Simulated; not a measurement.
# CaZn3 and its elements: formation energy from the elements

Is CaZn3 stable against its elements? Aim: a formation energy from the elements, for CaZn3 and its elements, run from a script.


All numbers are computed with the Python package of the program. Level of theory: DFT r2SCAN, plane waves, PAW.

## (1) The system

CaZn3 Fm-3m: The structure is cubic, space group Fm-3m (No. 225). Conventional cell: a = 6.712 Å, b = 6.712 Å, c = 6.712 Å, α = 90.00°, β = 90.00°, γ = 90.00°. Ca (site symmetry m-3m) is surrounded by 8 Zn at 2.91 Å. Zn (site symmetry m-3m) has 8 Zn at 2.91 Å as nearest neighbours. Zn (site symmetry -43m) is surrounded by 4 Ca at 2.91 Å and 4 Zn at 2.91 Å.

Ca Fm-3m: The structure is cubic, space group Fm-3m (No. 225). Conventional cell: a = 5.588 Å, b = 5.588 Å, c = 5.588 Å, α = 90.00°, β = 90.00°, γ = 90.00°. Around Ca (site symmetry m-3m) lie 12 Ca at 3.95 Å.

Zn P6_3/mmc: Symmetry: P6_3/mmc, No. 194, hexagonal system. The conventional cell has a = 2.670 Å, b = 2.670 Å, c = 4.966 Å, α = 90.00°, β = 90.00°, γ = 120.00°. Around Zn (site symmetry -6m2) lie 12 Zn at 2.67 to 2.92 Å.

Input file cazn3_cazn3.cif:

```cif
data_CaZn3
_cell_length_a 4.746307
_cell_length_b 4.746307
_cell_length_c 4.746307
_cell_angle_alpha 60.00000
_cell_angle_beta 60.00000
_cell_angle_gamma 60.00000
_symmetry_space_group_name_H-M 'P 1'
_symmetry_Int_Tables_number 1
loop_
_symmetry_equiv_pos_as_xyz
'x, y, z'
loop_
_atom_site_label
_atom_site_type_symbol
_atom_site_fract_x
_atom_site_fract_y
_atom_site_fract_z
Ca1 Ca    0.500000    0.500000    0.500000
Zn2 Zn    0.000000    0.000000    0.000000
Zn3 Zn    0.250000    0.250000    0.250000
Zn4 Zn    0.750000    0.750000    0.750000
```

Input file cazn3_ca.cif:

```cif
data_Ca
_cell_length_a 3.951596
_cell_length_b 3.951596
_cell_length_c 3.951596
_cell_angle_alpha 60.00000
_cell_angle_beta 60.00000
_cell_angle_gamma 60.00000
_symmetry_space_group_name_H-M 'P 1'
_symmetry_Int_Tables_number 1
loop_
_symmetry_equiv_pos_as_xyz
'x, y, z'
loop_
_atom_site_label
_atom_site_type_symbol
_atom_site_fract_x
_atom_site_fract_y
_atom_site_fract_z
Ca1 Ca    0.000000    0.000000    0.000000
```

Input file cazn3_zn.extxyz:

```xyz
2
Lattice="2.67 0.0 0.0 -1.335 2.31228783 0.0 0.0 0.0 4.966" Properties=species:S:1:pos:R:3 pbc="T T T"
Zn   -0.00000000    1.54152522    1.24150000
Zn    1.33500000    0.77076261    3.72450000
```

## (2) The script

Contents of formation_cazn3.py:

```python
"""Heat of formation of CaZn3 at zero temperature, after relaxing atoms and volume at fixed cell shape."""

from collections import Counter
import warnings

import dft
from ase.io import read
import numpy as np


def solve(name, crystal):
    calc = (
        crystal.calculation()
        .functional(dft.Functional.R2SCAN)
        .basis(23 * dft.Ha)
        .kpoints(spacing=0.14)
        .occupations("cold", width=0.1)
        .stress()
    )
    calc = calc.relax(force_tolerance=0.03, max_steps=60, fix_cell=["shape"])
    return calc.run()


def counts(outcome):
    return Counter(site.symbol for site in outcome.lattice.sites)

def formation_energy(outcome, mu):
    n = counts(outcome)
    return (outcome.report["energy_sigma0_ev"] - sum(k * mu[element] for element, k in n.items())) / sum(n.values())


def volume_per_atom(outcome):
    return abs(np.linalg.det(outcome.lattice.cell_ang)) / len(outcome.lattice.sites)


def main() -> None:
    warnings.simplefilter("ignore", dft.DeckWarning)

    phases = {}
    atoms = read("cazn3_cazn3.cif")
    cazn3 = dft.Crystal.from_ase(atoms)
    phases["CaZn3"] = cazn3
    atoms = read("cazn3_ca.cif")
    ca = dft.Crystal.from_ase(atoms)
    phases["Ca"] = ca
    zn = dft.Crystal.from_extxyz("cazn3_zn.extxyz")
    phases["Zn"] = zn

    done = {}
    for name, crystal in phases.items():
        done[name] = solve(name, crystal)
        print(f"{name}: {done[name].report['energy_sigma0_ev']:.4f} eV, {len(done[name].lattice.sites)} atoms")

    # chemical potentials of the elements at zero temperature
    references = {"Ca": "Ca", "Zn": "Zn"}
    mu = {element: done[name].report["energy_sigma0_ev"] / len(done[name].lattice.sites) for element, name in references.items()}

    target = done["CaZn3"]
    heat = formation_energy(target, mu)
    for element, value in mu.items():
        print(f"mu({element}) = {value:.4f} eV from {references[element]}, {volume_per_atom(done[references[element]]):.2f} A^3/atom")
    print(f"formation energy of CaZn3: {heat:.4f} eV/atom = {96.4853 * heat:.1f} kJ/mol of atoms")


if __name__ == "__main__":
    main()
```

## (3) The input behind the calls

The engine receives this input (first run):

```yaml
crystal:
  lattice:
    - [4.746307, 0.0, 0.0]
    - [2.3731535000000004, 4.110422436159907, 0.0]
    - [2.3731535000000004, 1.3701408120533027, 3.8753434375333318]
  atoms:
    - { symbol: Ca, position: [0.5000000000000001, 0.5, 0.5] }
    - { symbol: Zn, position: [0.0, 0.0, 0.0] }
    - { symbol: Zn, position: [0.25000000000000006, 0.25, 0.25] }
    - { symbol: Zn, position: [0.75, 0.7499999999999999, 0.7500000000000001] }
basis:
  ecutwfc: 625.861883657724
kpoints:
  mp_grid:
    kspacing: 0.14
hamiltonian:
  xc: r2scan
scf:
  occupations:
    method: cold
    width: 0.1
relax:
  f_tol: 0.03
  max_steps: 60
  cell:
    fix: [shape]
output:
  stress: true
```

## (4) The run

Started as:

```bash
$ python formation_cazn3.py
```

Standard output:

```text
CaZn3: -11799.2548 eV, 4 atoms
Ca: -1821.6748 eV, 1 atoms
Zn: -6651.3361 eV, 2 atoms
mu(Ca) = -1821.6748 eV from Ca, 43.21 A^3/atom
mu(Zn) = -3325.6681 eV from Zn, 14.41 A^3/atom
formation energy of CaZn3: -0.1440 eV/atom = -13.9 kJ/mol of atoms
```

Wall time 4 min (1 thread of Arm Neoverse V1, shared host); peak memory 0.9 GiB.

## (5) Inputs of later runs

The engine's inputs for the other runs:

Run 2, against run 1:

```diff
@@ -3,3 +3,3 @@
-    - [4.746307, 0.0, 0.0]
-    - [2.3731535000000004, 4.110422436159907, 0.0]
-    - [2.3731535000000004, 1.3701408120533027, 3.8753434375333318]
+    - [3.951596, 0.0, 0.0]
+    - [1.9757980000000004, 3.422182521492972, 0.0]
+    - [1.9757980000000004, 1.1407275071643244, 3.226464623207678]
@@ -7,4 +7 @@
-    - { symbol: Ca, position: [0.5000000000000001, 0.5, 0.5] }
-    - { symbol: Zn, position: [0.0, 0.0, 0.0] }
-    - { symbol: Zn, position: [0.25000000000000006, 0.25, 0.25] }
-    - { symbol: Zn, position: [0.75, 0.7499999999999999, 0.7500000000000001] }
+    - { symbol: Ca, position: [0.0, 0.0, 0.0] }
```

Run 3, against run 1:

```diff
@@ -3,3 +3,3 @@
-    - [4.746307, 0.0, 0.0]
-    - [2.3731535000000004, 4.110422436159907, 0.0]
-    - [2.3731535000000004, 1.3701408120533027, 3.8753434375333318]
+    - [2.67, 0.0, 0.0]
+    - [-1.335, 2.31228783, 0.0]
+    - [0.0, 0.0, 4.966]
@@ -7,4 +7,2 @@
-    - { symbol: Ca, position: [0.5000000000000001, 0.5, 0.5] }
-    - { symbol: Zn, position: [0.0, 0.0, 0.0] }
-    - { symbol: Zn, position: [0.25000000000000006, 0.25, 0.25] }
-    - { symbol: Zn, position: [0.75, 0.7499999999999999, 0.7500000000000001] }
+    - { symbol: Zn, position: [0.33333333333333337, 0.6666666666666667, 0.25] }
+    - { symbol: Zn, position: [0.6666666666666666, 0.33333333333333337, 0.75] }
```

## (6) The engine's runs

From the records of these 3 runs:

| run | system | space group at the end | energy (eV/atom) | from the elements (meV/atom) | final volume (Å³/atom) | pressure (GPa) | SCF cycles in all | CPU time (s) |
| --- | --- | --- | --- | --- | --- | --- | --- | --- |
| 1 | CaZn3 (4 atoms) | Fm-3m | -2949.8137 | -144.0 | 18.04 | -0.04 | 31 | 110 |
| 2 | Ca (1 atom) | Fm-3m | -1821.6748 | 0.0 | 43.21 | 0.00 | 18 | 30 |
| 3 | Zn (2 atoms) | P6_3/mmc | -3325.6681 | 0.0 | 14.41 | 0.00 | 24 | 92 |

Energies are extrapolated to zero smearing width, as in the script. Totals carry meaning only in balanced differences at one level of theory.

## (7) The relaxation of run 1, step by step

The steps of the relaxation:

```
step  energy from step 1 (eV/cell)  largest force component (eV/Å)  pressure (GPa)  volume (Å³)
   1                        0.0000                          0.0000           -2.34        75.61
   2                       -0.0259                          0.0000            0.44        71.56
   3                       -0.0267                          0.0000           -0.04        72.17
   4                       -0.0266                          0.0000           -0.04        72.17
```

Step 1 is the start. Step 4 repeats the geometry before it on a plane-wave basis chosen anew for that cell, so its energy need not be comparable with the rows above.

Lengths and angles in the start's conventional setting:

|  | before | after | change |
| --- | --- | --- | --- |
| a (Å) | 6.712 | 6.609 | -1.5 % |
| b (Å) | 6.712 | 6.609 | -1.5 % |
| c (Å) | 6.712 | 6.609 | -1.5 % |
| volume (Å³/atom) | 18.90 | 18.04 | -4.5 % |
| shortest distance (Å) | 2.907 | 2.862 | -1.5 % |
| space group (0.01 Å) | Fm-3m | Fm-3m | same |

The run keeps the 48 symmetry operations of the start, so it could not have lowered the symmetry.

## (8) How the relaxation of run 2 went

Step by step:

```csv
step,E - E(step 1) (eV/cell),largest force component (eV/Å),pressure (GPa),volume (Å³)
1,0.0000,0.0000,-0.17,43.63
2,-0.0002,0.0000,-0.09,43.44
3,-0.0002,0.0000,0.00,43.21
4,-0.0002,0.0000,0.00,43.21
```

Step 1 is the start. Step 4 repeats the geometry before it on a plane-wave basis chosen anew for that cell, so its energy need not be comparable with the rows above.

Lengths and angles in the start's conventional setting:

|  | before | after | change |
| --- | --- | --- | --- |
| a (Å) | 5.588 | 5.571 | -0.3 % |
| b (Å) | 5.588 | 5.571 | -0.3 % |
| c (Å) | 5.588 | 5.571 | -0.3 % |
| volume (Å³/atom) | 43.63 | 43.21 | -1.0 % |
| shortest distance (Å) | 3.952 | 3.939 | -0.3 % |
| space group (0.01 Å) | Fm-3m | Fm-3m | same |

Forces and stress were held to the start's 48 operations: a distortion of lower symmetry was not tested.

## (9) Results

| quantity | value |
| --- | --- |
| formation energy | -0.1440 eV/atom |
| runs compared | 3 |
| energy of CaZn3 (run 1) from the elements | -144 meV/atom |

The formation energy is negative: it is stable against its elements at zero temperature, which says nothing yet of competing compounds. The formation energy is -0.144 eV an atom (-13.9 kJ per mole of atoms), so CaZn3 lies below the reference phases. In run 1, the volume shrank by 4.5 % over 2 moves, and the space group stayed Fm-3m. In run 2, over 2 moves the cell shrank by 1.0 % in volume, and the space group stayed Fm-3m. Caveats:
- Atoms and volume are relaxed with the cell's shape held, which in cells of lower than cubic symmetry can hide stresses and shift volumes.
- The compound is the structure given, not necessarily its lowest; energies are at zero temperature, with no correction for gases. A semilocal functional's error on such energies is often 0.05 to 0.1 eV an atom, and 0.1 to 0.3 eV against gases such as O2 or F2. Whether this is the phase that is stable at ambient conditions was not tested.
